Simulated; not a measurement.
# Dy3Br: from a guess to a relaxed structure, part 2 of 3

Where does this trial cell of Dy3Br go when cell and atoms are let free?

DFT PBE, scalar-relativistic, plane waves, PAW; 4f electrons in the core of a trivalent norm-conserving potential. The steps go on from the part before.

### Step 3. A loose first relaxation

input.yaml

```yaml
crystal:
  lattice:
    - [1.91447661, -2.6810903, 0.0]
    - [1.91447661, 2.6810903, 0.0]
    - [0.0, 0.0, 10.95685896]
  atoms:
    - { symbol: Dy, position: [0.5, 0.5, 0.74670601] }
    - { symbol: Dy, position: [0.0, 0.0, 0.5] }
    - { symbol: Dy, position: [0.5, 0.5, 0.25329399] }
    - { symbol: Br, position: [0.0, 0.0, 0.0] }
basis:
  ecutwfc: 630
kpoints:
  mp_grid: { grid: [6, 6, 2] }
hamiltonian:
  xc: pbe
  pseudopotentials:
    kind: paw
    paw: { Dy: "pseudopotentials/pbe/nc/lanthanide_3plus/Dy.nc.paw" }
scf:
  occupations: { method: gaussian, width: 0.1 }
  lower_state_search: "off"
output:
  forces: true
  stress: true
  eigenvalues: true
relax:
  adjacent_minimum: "off"
  f_tol: 0.04
  max_steps: 70
  cell: { stress_tol: 0.4 }
```

Started as:

```bash
$ dft run input.yaml --threads 1 --pin off --max-ram 2560MiB --backend cpu --events-out ev --progress --plain --runs-dir out
```

What it wrote:

```text
Warning: RAYON_NUM_THREADS=1 ignored (pool sized by the plan → 1); use --threads N
Dy: read from a norm-conserving record beside PAW files; such a site has no one-centre terms, and under a hybrid no exact exchange with its core (scaled_semilocal), whatever hamiltonian.pseudopotentials.frozen_core_exchange says
Engine: dft, aarch64-unknown-linux-gnu
Pseudopotentials: kind: paw
Pseudopotential: Dy, nc, valence charge 11, recommended cutoff 625.861884 eV (normal), <dir>
Pseudopotential: Br, paw, valence charge 7, recommended cutoff 420 eV (normal), Br.paw
Functional definition: PBE
  parameter kappa = 0.804
  parameter beta = 0.06672455060314922
  exchange = pbe_x(kappa = kappa, mu = beta*pi^2/3)
  correlation = pbe_c(beta = beta)
Crystal: 4 atoms, lattice volume = 112.481 Å³
Basis set: ecut = 630 eV, 4021 PW (Γ), exchange–correlation on 54×54×180 points (8 copies of the dense FFT grid, shifted against one another)
Bands: 24, of which v1, the nominal top of the filled ones, is band 20 counted from 1 (19 counted from 0)
Symmetry: 8 space group operations
Space group: Cmmm (ITA 65), of the structure as read, at distance tolerance 4.8e-5 Å
k-points: 26 of 72
Non-local potential: Dy, projectors of the file, l = 0: 2, l = 1: 2, l = 2: 2, l = 3: 1
Non-local potential: Br, projectors of the file, l = 0: 2, l = 1: 2, l = 2: 2
PAW form: soft (Blöchl's): semilocal exchange-correlation on the pseudo side does not see the compensation charge
PAW one-centre angular grid: Br, 110 points (default); XC on 64 Gauss nodes
Initial density: superposition of atomic densities (chi_scale 0.1, normalization cell, long waves of neutral atoms (reshape's long-wave potential 2.75 eV rms, cloud 3.12 Å wide))
Initial wavefunctions: pseudopotential atomic-orbital guess
Functional: x = pbe(κ = 0.804, μ = 0.2195149727645171), c = pbe(β = 0.06672455060314922)
SCF iter   1: F=—  HF=-6351.785478 eV  |F-HF|=—  |Δ(HF+E_count)|=         —  Δρ=1.63e-1  dr2=4.70e2  ethr=3.10e-3  ⟨swp⟩=8.0  Hψ=3369  notcnv=0
preconditioner: auto → Kerker (q_TF=auto, 2.296 Å⁻¹)  [metal: Δε(μ)=0.044 eV  Ē_g=4.196 eV  σ=0.100 eV  W_gap=0.24  n_scr=20 (ndim 8)  ℏωp=14.0 eV  f_vac=0.000  D(μ)=3.90/eV (n_scr^D=34)]
SCF iter   2: F=—  HF=-6329.667389 eV  |F-HF|=—  |Δ(HF+E_count)|=    2.21e1  Δρ=3.39e-2  dr2=2.39e1  ethr=3.10e-3  ⟨swp⟩=6.3  Hψ=2274  notcnv=0  defer=5
SCF iter   3: F=—  HF=-6328.347394 eV  |F-HF|=—  |Δ(HF+E_count)|=    1.32e0  Δρ=2.44e-2  dr2=4.51e0  ethr=3.10e-3  ⟨swp⟩=4.9  Hψ=1391  notcnv=0  defer=4
SCF iter   4: F=—  HF=-6327.648657 eV  |F-HF|=—  |Δ(HF+E_count)|=   6.99e-1  Δρ=1.16e-2  dr2=2.06e0  ethr=3.10e-3  ⟨swp⟩=4.4  Hψ=1485  notcnv=0  defer=4
SCF iter   5: F=—  HF=-6327.529479 eV  |F-HF|=—  |Δ(HF+E_count)|=   1.19e-1  Δρ=6.04e-3  dr2=4.47e-1  ethr=3.10e-3  ⟨swp⟩=2.2  Hψ=820  notcnv=0  defer=2
SCF iter   6: F=—  HF=-6327.503414 eV  |F-HF|=—  |Δ(HF+E_count)|=   2.61e-2  Δρ=2.74e-3  dr2=2.73e-2  ethr=1.12e-3  ⟨swp⟩=4.1  Hψ=1238  notcnv=0  defer=1
SCF iter   7: F=—  HF=-6327.498251 eV  |F-HF|=—  |Δ(HF+E_count)|=   5.16e-3  Δρ=8.28e-4  dr2=1.81e-3  ethr=6.83e-5  ⟨swp⟩=3.1  Hψ=1309  notcnv=0  defer=1
SCF iter   8: F=—  HF=-6327.498049 eV  |F-HF|=—  |Δ(HF+E_count)|=   2.02e-4  Δρ=2.56e-4  dr2=2.53e-4  ethr=4.53e-6  ⟨swp⟩=3.2  Hψ=1249  notcnv=0  defer=1
SCF iter   9: F=—  HF=-6327.498047 eV  |F-HF|=—  |Δ(HF+E_count)|=   2.25e-6  Δρ=1.01e-4  dr2=3.02e-5  ethr=6.33e-7  ⟨swp⟩=2.8  Hψ=960  notcnv=0  defer=1
SCF iter  10: F=—  HF=-6327.498177 eV  |F-HF|=—  |Δ(HF+E_count)|=   1.31e-4  Δρ=3.11e-5  dr2=1.46e-5  ethr=7.55e-8  ⟨swp⟩=3.1  Hψ=1111  notcnv=0  defer=1
SCF iter  11: F=—  HF=-6327.498176 eV  |F-HF|=—  |Δ(HF+E_count)|=   9.92e-7  Δρ=8.91e-6  dr2=7.49e-7  ethr=3.65e-8  ⟨swp⟩=2.1  Hψ=721  notcnv=0  defer=1
SCF iter  12: F=-6327.498176 eV  HF=-6327.498176 eV  |F-HF|=3.08e-8  |Δ(HF+E_count)|=   5.82e-8  Δρ=2.47e-6  dr2=3.80e-8  ethr=2.50e-10  ⟨swp⟩=17.5  Hψ=5282  notcnv=0
SCF 1 converged in 12 iterations: F = -6327.498176 eV  dr2 = 3.80e-8
relax step   1: F+E_penalty+E_count = -6327.49817637 eV  Δ(F+E_penalty+E_count) = +0.000e0 eV  max|allowed force component| = 1.044e0 eV/Å  Δτ_max = 0.0000 Å  P = +3.524 GPa  Ω = 112.481 Å³  (12 SCF iters, dr2 threshold 1.00e-7 eV, accepted)
Crystal: 4 atoms, lattice volume = 117.224 Å³
Basis set: ecut = 630 eV, 4143 PW (Γ), exchange–correlation on 54×54×180 points (8 copies of the dense FFT grid, shifted against one another)
Initial density: handed on by an earlier stage of this run
Initial wavefunctions: those handed on with the density
SCF iter   1: F=—  HF=-6328.350538 eV  |F-HF|=—  |Δ(HF+E_count)|=         —  Δρ=1.61e-2  dr2=3.66e0  ethr=3.10e-3  ⟨swp⟩=12.1  Hψ=4305  notcnv=0
preconditioner: auto → Kerker (q_TF=auto, 2.281 Å⁻¹)  [metal: Δε(μ)=0.023 eV  Ē_g=3.696 eV  σ=0.100 eV  W_gap=0.13  n_scr=20 (ndim 8)  ℏωp=12.8 eV  f_vac=0.000  D(μ)=5.81/eV (n_scr^D=52)]
SCF iter   2: F=—  HF=-6328.122846 eV  |F-HF|=—  |Δ(HF+E_count)|=   2.28e-1  Δρ=7.13e-3  dr2=6.53e-1  ethr=3.10e-3  ⟨swp⟩=3.0  Hψ=909  notcnv=0
SCF iter   3: F=—  HF=-6328.080373 eV  |F-HF|=—  |Δ(HF+E_count)|=   4.25e-2  Δρ=2.08e-3  dr2=1.93e-2  ethr=1.63e-3  ⟨swp⟩=3.5  Hψ=898  notcnv=0
SCF iter   4: F=—  HF=-6328.078518 eV  |F-HF|=—  |Δ(HF+E_count)|=   1.86e-3  Δρ=1.26e-3  dr2=2.18e-2  ethr=4.82e-5  ⟨swp⟩=3.2  Hψ=1372  notcnv=0
SCF iter   5: F=—  HF=-6328.077053 eV  |F-HF|=—  |Δ(HF+E_count)|=   1.46e-3  Δρ=4.23e-4  dr2=1.45e-3  ethr=4.82e-5  ⟨swp⟩=1.6  Hψ=802  notcnv=0
SCF iter   6: F=—  HF=-6328.076725 eV  |F-HF|=—  |Δ(HF+E_count)|=   3.29e-4  Δρ=2.55e-4  dr2=1.99e-4  ethr=3.64e-6  ⟨swp⟩=3.0  Hψ=1180  notcnv=0  defer=1
SCF iter   7: F=—  HF=-6328.076834 eV  |F-HF|=—  |Δ(HF+E_count)|=   1.10e-4  Δρ=6.06e-5  dr2=1.33e-5  ethr=4.98e-7  ⟨swp⟩=2.9  Hψ=1138  notcnv=0  defer=1
SCF iter   8: F=—  HF=-6328.076833 eV  |F-HF|=—  |Δ(HF+E_count)|=   1.26e-6  Δρ=1.49e-5  dr2=6.81e-7  ethr=3.31e-8  ⟨swp⟩=3.1  Hψ=1191  notcnv=0  defer=1
SCF iter   9: F=-6328.076833 eV  HF=-6328.076833 eV  |F-HF|=1.18e-9  |Δ(HF+E_count)|=   1.34e-7  Δρ=4.31e-6  dr2=2.88e-8  ethr=1.00e-9  ⟨swp⟩=13.0  Hψ=4011  notcnv=0
SCF 2 converged in 9 iterations: F = -6328.076833 eV  dr2 = 2.88e-8
relax step   2: F+E_penalty+E_count = -6328.07683335 eV  Δ(F+E_penalty+E_count) = -5.787e-1 eV  max|allowed force component| = 3.010e-1 eV/Å  Δτ_max = 0.1604 Å  P = +0.375 GPa  Ω = 117.224 Å³  energy of the carried Pulay correction = -2.502e-3 eV  (9 SCF iters, dr2 threshold 4.00e-7 eV, accepted)
Crystal: 4 atoms, lattice volume = 117.320 Å³
Basis set: ecut = 630 eV, 4189 PW (Γ), exchange–correlation on 54×54×180 points (8 copies of the dense FFT grid, shifted against one another)
iter 1 solved again at ethr=2.75e-4 eV; its pass at ethr=3.10e-3 eV (dr2=1.10e-1 eV) is discarded
SCF iter   1: F=—  HF=-6328.242296 eV  |F-HF|=—  |Δ(HF+E_count)|=         —  Δρ=5.32e-3  dr2=1.13e-1  ethr=2.75e-4  ⟨swp⟩=2.5  Hψ=5269  notcnv=0
preconditioner: auto → Kerker (q_TF=auto, 2.280 Å⁻¹)  [metal: Δε(μ)=0.020 eV  Ē_g=3.845 eV  σ=0.100 eV  W_gap=0.11  n_scr=24 (ndim 8)  ℏωp=12.8 eV  f_vac=0.000  D(μ)=5.98/eV (n_scr^D=50)]
SCF iter   2: F=—  HF=-6328.228424 eV  |F-HF|=—  |Δ(HF+E_count)|=   1.39e-2  Δρ=3.00e-3  dr2=2.33e-2  ethr=2.75e-4  ⟨swp⟩=1.8  Hψ=671  notcnv=0  defer=1
SCF iter   3: F=—  HF=-6328.224845 eV  |F-HF|=—  |Δ(HF+E_count)|=   3.58e-3  Δρ=9.27e-4  dr2=4.93e-3  ethr=5.84e-5  ⟨swp⟩=3.2  Hψ=1130  notcnv=0
SCF iter   4: F=—  HF=-6328.224614 eV  |F-HF|=—  |Δ(HF+E_count)|=   2.31e-4  Δρ=4.50e-4  dr2=1.16e-3  ethr=1.23e-5  ⟨swp⟩=2.3  Hψ=892  notcnv=0
SCF iter   5: F=—  HF=-6328.224363 eV  |F-HF|=—  |Δ(HF+E_count)|=   2.52e-4  Δρ=1.55e-4  dr2=2.57e-4  ethr=2.90e-6  ⟨swp⟩=2.9  Hψ=1089  notcnv=0
SCF iter   6: F=—  HF=-6328.224450 eV  |F-HF|=—  |Δ(HF+E_count)|=   8.71e-5  Δρ=3.56e-5  dr2=5.24e-6  ethr=6.43e-7  ⟨swp⟩=2.7  Hψ=1014  notcnv=0
SCF iter   7: F=-6328.224450 eV  HF=-6328.224450 eV  |F-HF|=8.81e-8  |Δ(HF+E_count)|=   3.32e-7  Δρ=1.17e-5  dr2=2.30e-7  ethr=1.00e-9  ⟨swp⟩=11.8  Hψ=4804  notcnv=0
SCF 3 converged in 7 iterations: F = -6328.224450 eV  dr2 = 2.30e-7
relax step   3: F+E_penalty+E_count = -6328.22445011 eV  Δ(F+E_penalty+E_count) = -1.476e-1 eV  max|allowed force component| = 6.626e-2 eV/Å  Δτ_max = 0.0807 Å  P = -0.013 GPa  Ω = 117.320 Å³  energy of the carried Pulay correction = -2.551e-3 eV  (7 SCF iters, dr2 threshold 4.00e-7 eV, accepted)
Crystal: 4 atoms, lattice volume = 117.430 Å³
Basis set: ecut = 630 eV, 4201 PW (Γ), exchange–correlation on 54×54×180 points (8 copies of the dense FFT grid, shifted against one another)
iter 1 solved again at ethr=3.52e-5 eV; its pass at ethr=3.10e-3 eV (dr2=1.41e-2 eV) is discarded
SCF iter   1: F=—  HF=-6328.228106 eV  |F-HF|=—  |Δ(HF+E_count)|=         —  Δρ=1.11e-3  dr2=1.36e-2  ethr=3.52e-5  ⟨swp⟩=2.1  Hψ=4516  notcnv=0
preconditioner: auto → Kerker (q_TF=auto, 2.280 Å⁻¹)  [metal: Δε(μ)=0.010 eV  Ē_g=3.887 eV  σ=0.100 eV  W_gap=0.06  n_scr=24 (ndim 8)  ℏωp=12.8 eV  f_vac=0.000  D(μ)=6.10/eV (n_scr^D=52)]
SCF iter   2: F=—  HF=-6328.227138 eV  |F-HF|=—  |Δ(HF+E_count)|=   9.68e-4  Δρ=5.29e-4  dr2=2.63e-3  ethr=3.39e-5  ⟨swp⟩=1.5  Hψ=698  notcnv=0
SCF iter   3: F=—  HF=-6328.227030 eV  |F-HF|=—  |Δ(HF+E_count)|=   1.08e-4  Δρ=1.67e-4  dr2=1.20e-4  ethr=6.57e-6  ⟨swp⟩=2.2  Hψ=797  notcnv=0
SCF iter   4: F=—  HF=-6328.227190 eV  |F-HF|=—  |Δ(HF+E_count)|=   1.60e-4  Δρ=1.07e-4  dr2=1.32e-4  ethr=3.00e-7  ⟨swp⟩=2.9  Hψ=1190  notcnv=0
SCF iter   5: F=—  HF=-6328.227181 eV  |F-HF|=—  |Δ(HF+E_count)|=   8.90e-6  Δρ=3.65e-5  dr2=1.34e-5  ethr=3.00e-7  ⟨swp⟩=1.9  Hψ=699  notcnv=0
SCF iter   6: F=—  HF=-6328.227179 eV  |F-HF|=—  |Δ(HF+E_count)|=   1.88e-6  Δρ=1.18e-5  dr2=2.96e-6  ethr=3.36e-8  ⟨swp⟩=2.2  Hψ=1000  notcnv=0
SCF iter   7: F=-6328.227179 eV  HF=-6328.227179 eV  |F-HF|=1.26e-7  |Δ(HF+E_count)|=   1.66e-7  Δρ=4.74e-6  dr2=1.54e-7  ethr=1.00e-9  ⟨swp⟩=10.7  Hψ=4062  notcnv=0
SCF 4 converged in 7 iterations: F = -6328.227179 eV  dr2 = 1.54e-7
relax step   4: F+E_penalty+E_count = -6328.22717902 eV  Δ(F+E_penalty+E_count) = -2.729e-3 eV  max|allowed force component| = 1.362e-2 eV/Å  Δτ_max = 0.0112 Å  P = -0.026 GPa  Ω = 117.430 Å³  energy of the carried Pulay correction = -2.608e-3 eV  (7 SCF iters, dr2 threshold 4.00e-7 eV, accepted)
Basis set: ecut = 630 eV, 4201 PW (Γ), exchange–correlation on 60×60×180 points (8 copies of the dense FFT grid, shifted against one another)
Initial wavefunctions: pseudopotential atomic-orbital guess (no wavefunctions were taken with the density)
iter 1 solved again at ethr=6.92e-7 eV; its pass at ethr=3.10e-3 eV (dr2=2.77e-4 eV) is discarded
SCF iter   1: F=—  HF=-6328.244090 eV  |F-HF|=—  |Δ(HF+E_count)|=         —  Δρ=5.80e-4  dr2=3.33e-5  ethr=6.92e-7  ⟨swp⟩=5.7  Hψ=6265  notcnv=0
preconditioner: auto → Kerker (q_TF=auto, 2.280 Å⁻¹)  [metal: Δε(μ)=0.020 eV  Ē_g=3.905 eV  σ=0.100 eV  W_gap=0.11  n_scr=24 (ndim 8)  ℏωp=12.8 eV  f_vac=0.000  D(μ)=6.00/eV (n_scr^D=50)]
SCF iter   2: F=—  HF=-6328.244152 eV  |F-HF|=—  |Δ(HF+E_count)|=   6.19e-5  Δρ=3.03e-4  dr2=9.05e-6  ethr=8.32e-8  ⟨swp⟩=2.4  Hψ=1043  notcnv=0
SCF iter   3: F=—  HF=-6328.244175 eV  |F-HF|=—  |Δ(HF+E_count)|=   2.25e-5  Δρ=6.85e-6  dr2=5.12e-8  ethr=2.26e-8  ⟨swp⟩=2.6  Hψ=1289  notcnv=0
SCF iter   4: F=—  HF=-6328.244313 eV  |F-HF|=—  |Δ(HF+E_count)|=   1.38e-4  Δρ=1.54e-6  dr2=9.84e-9  ethr=6.40e-12  ⟨swp⟩=13.7  Hψ=4319  notcnv=0
SCF iter   5: F=—  HF=-6328.244313 eV  |F-HF|=—  |Δ(HF+E_count)|=   1.50e-9  Δρ=6.00e-7  dr2=3.42e-9  ethr=6.40e-12  ⟨swp⟩=6.8  Hψ=2624  notcnv=0
SCF iter   6: F=-6328.244313 eV  HF=-6328.244313 eV  |F-HF|=2.31e-10  |Δ(HF+E_count)|=  4.47e-10  Δρ=2.95e-7  dr2=3.09e-10  ethr=6.40e-12  ⟨swp⟩=6.5  Hψ=2573  notcnv=0
SCF 5 converged in 6 iterations: F = -6328.244313 eV  dr2 = 3.09e-10
relax step   5: F+E_penalty+E_count = -6328.24431279 eV  Δ(F+E_penalty+E_count) = -1.713e-2 eV  max|allowed force component| = 1.357e-2 eV/Å  Δτ_max = 0.0000 Å  P = +0.187 GPa  Ω = 117.430 Å³  stress off target by 5.89e-1 GPa  SCF on the basis re-selected at this cell (its energy is not comparable with the rows above)  (6 SCF iters)
basis re-selected at this cell: Δ(F+E_penalty+E_count) = -1.713e-2 eV, ΔP = +0.214 GPa vs the last step (what re-selecting the basis moved, of the pressure what is left beyond the Pulay correction that the steps carried, after the strain that the cell walked since its last selection, with what the two solves' SCF thresholds leave and, on support functions, any second-order correction that the steps lacked; it is no measure of the basis error at this ecutwfc). The dense FFT grid was sized anew with the basis: this SCF ran on 30×30×90 points, the steps before it on 27×27×90, so part of this shift can come from that change (see relax.cell in the input reference). This SCF's stress stands 5.89e-1 GPa from its target on what of the cell is left free (relax.cell.stress_tol is 4.00e-1 GPa) and its largest allowed force component is 1.36e-2 eV/Å (relax.f_tol is 4.00e-2 eV/Å): not within both, so this SCF does not close the relaxation
Crystal: 4 atoms, lattice volume = 118.224 Å³
Basis set: ecut = 630 eV, 4233 PW (Γ), exchange–correlation on 60×60×180 points (8 copies of the dense FFT grid, shifted against one another)
iter 1 solved again at ethr=7.07e-5 eV; its pass at ethr=3.10e-3 eV (dr2=2.83e-2 eV) is discarded
SCF iter   1: F=—  HF=-6328.248424 eV  |F-HF|=—  |Δ(HF+E_count)|=         —  Δρ=1.22e-3  dr2=2.70e-2  ethr=7.07e-5  ⟨swp⟩=2.4  Hψ=4571  notcnv=0
preconditioner: auto → Kerker (q_TF=auto, 2.277 Å⁻¹)  [metal: Δε(μ)=0.012 eV  Ē_g=3.906 eV  σ=0.100 eV  W_gap=0.07  n_scr=24 (ndim 8)  ℏωp=12.8 eV  f_vac=0.000  D(μ)=6.09/eV (n_scr^D=52)]
SCF iter   2: F=—  HF=-6328.247046 eV  |F-HF|=—  |Δ(HF+E_count)|=   1.38e-3  Δρ=6.93e-4  dr2=9.66e-3  ethr=6.76e-5  ⟨swp⟩=1.2  Hψ=665  notcnv=0
SCF iter   3: F=—  HF=-6328.246334 eV  |F-HF|=—  |Δ(HF+E_count)|=   7.12e-4  Δρ=3.35e-4  dr2=7.51e-4  ethr=2.42e-5  ⟨swp⟩=2.0  Hψ=792  notcnv=0
SCF iter   4: F=—  HF=-6328.246317 eV  |F-HF|=—  |Δ(HF+E_count)|=   1.69e-5  Δρ=2.90e-4  dr2=1.10e-3  ethr=1.88e-6  ⟨swp⟩=3.3  Hψ=1242  notcnv=0
SCF iter   5: F=—  HF=-6328.246243 eV  |F-HF|=—  |Δ(HF+E_count)|=   7.47e-5  Δρ=9.70e-5  dr2=4.43e-5  ethr=1.88e-6  ⟨swp⟩=2.5  Hψ=780  notcnv=0
SCF iter   6: F=—  HF=-6328.246371 eV  |F-HF|=—  |Δ(HF+E_count)|=   1.28e-4  Δρ=2.87e-5  dr2=2.96e-6  ethr=1.11e-7  ⟨swp⟩=2.9  Hψ=1100  notcnv=0
SCF iter   7: F=-6328.246370 eV  HF=-6328.246370 eV  |F-HF|=6.78e-8  |Δ(HF+E_count)|=   2.75e-7  Δρ=8.23e-6  dr2=1.85e-7  ethr=1.00e-9  ⟨swp⟩=11.2  Hψ=4519  notcnv=0
SCF 6 converged in 7 iterations: F = -6328.246370 eV  dr2 = 1.85e-7
relax step   6: F+E_penalty+E_count = -6328.24637033 eV  Δ(F+E_penalty+E_count) = -2.058e-3 eV  max|allowed force component| = 1.191e-3 eV/Å  Δτ_max = 0.0021 Å  P = -0.077 GPa  Ω = 118.224 Å³  energy of the carried Pulay correction = -4.099e-4 eV  (7 SCF iters, dr2 threshold 4.00e-7 eV, accepted)
iter 1 solved again at ethr=6.09e-7 eV; its pass at ethr=3.10e-3 eV (dr2=2.44e-4 eV) is discarded
SCF iter   1: F=—  HF=-6328.246706 eV  |F-HF|=—  |Δ(HF+E_count)|=         —  Δρ=3.48e-5  dr2=3.13e-7  ethr=6.09e-7  ⟨swp⟩=6.0  Hψ=6343  notcnv=0
eigensolver tolerance schedule: the retry pair's looser diagonalisation over-reported the residual by 776.53 of it (diagonalisation noise at 0.18 of the residual, at the tolerance the schedule requests for it); recorded, not acted on — ethr = c·dr2/N_el stays at c = 1.0e-1
preconditioner: auto → Kerker (q_TF=auto, 2.277 Å⁻¹)  [metal: Δε(μ)=0.012 eV  Ē_g=3.876 eV  σ=0.100 eV  W_gap=0.07  n_scr=24 (ndim 8)  ℏωp=12.8 eV  f_vac=0.000  D(μ)=6.15/eV (n_scr^D=52)]
SCF iter   2: F=—  HF=-6328.246848 eV  |F-HF|=—  |Δ(HF+E_count)|=   1.41e-4  Δρ=1.84e-5  dr2=9.12e-8  ethr=7.83e-10  ⟨swp⟩=4.8  Hψ=1862  notcnv=0
SCF iter   3: F=—  HF=-6328.246848 eV  |F-HF|=—  |Δ(HF+E_count)|=   1.05e-7  Δρ=2.10e-6  dr2=1.14e-8  ethr=2.28e-10  ⟨swp⟩=2.7  Hψ=1287  notcnv=0
SCF iter   4: F=-6328.246848 eV  HF=-6328.246848 eV  |F-HF|=4.67e-10  |Δ(HF+E_count)|=  5.21e-10  Δρ=1.02e-6  dr2=2.01e-9  ethr=6.40e-12  ⟨swp⟩=10.7  Hψ=3565  notcnv=0
SCF 7 converged in 4 iterations: F = -6328.246848 eV  dr2 = 2.01e-9
relax step   7: F+E_penalty+E_count = -6328.24684767 eV  Δ(F+E_penalty+E_count) = -4.773e-4 eV  max|allowed force component| = 1.445e-3 eV/Å  Δτ_max = 0.0000 Å  P = -0.075 GPa  Ω = 118.224 Å³  stress off target by 1.65e-1 GPa  SCF on the basis re-selected at this cell (its energy is not comparable with the rows above)  (4 SCF iters)
basis re-selected at this cell: Δ(F+E_penalty+E_count) = -4.773e-4 eV, ΔP = +0.002 GPa vs the last step (what re-selecting the basis moved, of the pressure what is left beyond the Pulay correction that the steps carried, after the strain that the cell walked since its last selection, with what the two solves' SCF thresholds leave and, on support functions, any second-order correction that the steps lacked; it is no measure of the basis error at this ecutwfc). This SCF's stress stands 1.65e-1 GPa from its target on what of the cell is left free (relax.cell.stress_tol is 4.00e-1 GPa) and its largest allowed force component is 1.44e-3 eV/Å (relax.f_tol is 4.00e-2 eV/Å): within both
SCF converged after 4 iterations
Free energy (F): -6328.246848 eV
Harris-Foulkes:  -6328.246848 eV  (|F-HF|=4.67e-10)
Internal energy: -6328.216119 eV  (E = F + TS)
E sigma→0 (E₀):  -6328.231483 eV
Entropy (-TS):   -0.030729 eV (-7.682 meV/atom)
Fermi energy:    10.300292 eV
--- Per-component energies (eV) ---
  E_band       = -382.400422
  E_kinetic    = 995.414569
  E_local      = -1876.339741  (includes V_loc(G=0)·N_el)
  E_nonlocal   = 141.814876
  E_hartree    = 536.590884
  E_xc         = -1156.607972
  E_vxc        = -704.748445  (∫ρ·V_xc dr)
  E_paw        = -2246.776757  (= ΣΔE_a)
  E_vpaw       = -11.724093  (= ΣTr[D̂ρ^β])
  E_aug_tail   = -0.000000  (compensation charges beyond the density's cutoff)
  E_ewald      = -2722.311979
  E_smearing   = -0.030729  (= −TS)
  E_closure    = -0.000000  (closes the sum)
  Σ components = -6328.246848   (vs F -6328.246848, Δ=0.00e0)
--- Forces (eV/Å), atoms counted from 1 ---
  atom   1  Dy    -0.00000000     0.00000000     0.00144470
  atom   2  Dy     0.00000000    -0.00000000     0.00000000
  atom   3  Dy     0.00000000    -0.00000000    -0.00144470
  atom   4  Br     0.00000000     0.00000000     0.00000000
  max |Σ_I F_I| component: 1.58e-30 eV/Å
--- Stress (GPa, compression-positive) ---
       -0.164735       0.000000       0.000000
        0.000000       0.036101       0.000000
        0.000000       0.000000      -0.096199
  P = ⅓ Tr σ = -0.0749 GPa (-0.749 kbar)
--- Band table (eV; the first three rows and the last of 26) ---
  k-point 0: bands = ["-37.8833", "-37.8821", "-37.2632", "-13.8835", "-13.8275", "-13.4503", "-13.4355", "-13.3536", "-13.3530", "-13.0187", "-12.8515", "-12.7747", "-7.2728", "3.4232", "5.6685", "6.0347", "6.9491", "7.8141", "8.0657", "10.8603", "11.1612", "11.2606", "11.4257", "11.5044"]
  k-point 1: bands = ["-37.8832", "-37.8823", "-37.2632", "-13.9120", "-13.7945", "-13.4488", "-13.4372", "-13.3534", "-13.3533", "-13.0236", "-12.8514", "-12.7747", "-7.2718", "3.3479", "6.0320", "6.2245", "6.8772", "6.9490", "8.4679", "10.7308", "10.9214", "11.1582", "11.4964", "12.0613"]
  k-point 2: bands = ["-37.8769", "-37.8760", "-37.2573", "-13.8503", "-13.8193", "-13.5359", "-13.5301", "-13.3930", "-13.3915", "-13.0063", "-12.9272", "-12.8117", "-7.1599", "3.6608", "5.1203", "6.3656", "6.5616", "8.2866", "8.4446", "10.6819", "10.7852", "10.9461", "11.3361", "11.5037"]
  k-point 25: bands = ["-37.8469", "-37.8463", "-37.2272", "-13.8329", "-13.8259", "-13.7968", "-13.7163", "-13.6019", "-13.5882", "-13.2391", "-12.9999", "-12.9739", "-6.6224", "3.4312", "4.4653", "5.0519", "8.6560", "8.9790", "9.0025", "9.4140", "9.5570", "11.1005", "11.1393", "11.3222"]
--- Relaxed structure (5 steps of the walk, 5 accepted, 2 SCFs on fresh bases) ---
  F+E_penalty+E_count = -6328.24684767 eV   max|allowed force component| = 1.445e-3 eV/Å   (the final SCF, on the basis selected at the relaxed cell)
  cell:  # Å, volume = 118.2238 Å³
    - [1.9146641968632683, -2.9820466180069958, 0.0]
    - [1.9146641968632683, 2.9820466180069958, 0.0]
    - [0.0, 0.0, 10.353038049671285]
  atoms:
    - { symbol: Dy, position: [0.49999999999999994, 0.49999999999999994, 0.7674849846090749] }
    - { symbol: Dy, position: [1.3471256440641866e-36, 2.247219942859395e-37, 0.5] }
    - { symbol: Dy, position: [0.49999999999999994, 0.49999999999999994, 0.23251501539092512] }
    - { symbol: Br, position: [1.3471256440641866e-36, 2.247219942859395e-37, 3.166461268342925e-19] }
```

Run time: 74 s. Hardware: 1 thread of Arm Neoverse V1, shared host; peak memory 0.42 GiB.

The steps of the relaxation:

```
step  E - E(step 1) (eV/cell)  largest force component (eV/Å)  pressure (GPa)  volume (Å³)
   1                   0.0000                          1.0440            3.52       112.48
   2                  -0.5787                          0.3010            0.37       117.22
   3                  -0.7263                          0.0663           -0.01       117.32
   4                  -0.7290                          0.0136           -0.03       117.43
   5                  -0.7461                          0.0136            0.19       117.43
   6                  -0.7482                          0.0012           -0.08       118.22
   7                  -0.7487                          0.0014           -0.07       118.22
```

Step 1 is the start. Steps 5, 7 each repeat the geometry before them on a plane-wave basis chosen anew, so the energy can jump there without any move.

Lengths and angles in the start's conventional setting:

|  | before | after | change |
| --- | --- | --- | --- |
| a (Å) | 3.829 | 3.829 | 0.0 % |
| b (Å) | 5.362 | 5.964 | +11.2 % |
| c (Å) | 10.957 | 10.353 | -5.5 % |
| volume (Å³/atom) | 28.12 | 29.56 | +5.1 % |
| shortest distance (Å) | 3.294 | 3.076 | -6.6 % |
| space group (0.01 Å) | Cmmm | Cmmm | same |

The run keeps the 8 symmetry operations of the start, so it could not have lowered the symmetry.

(Continued in part 3 of 3.)
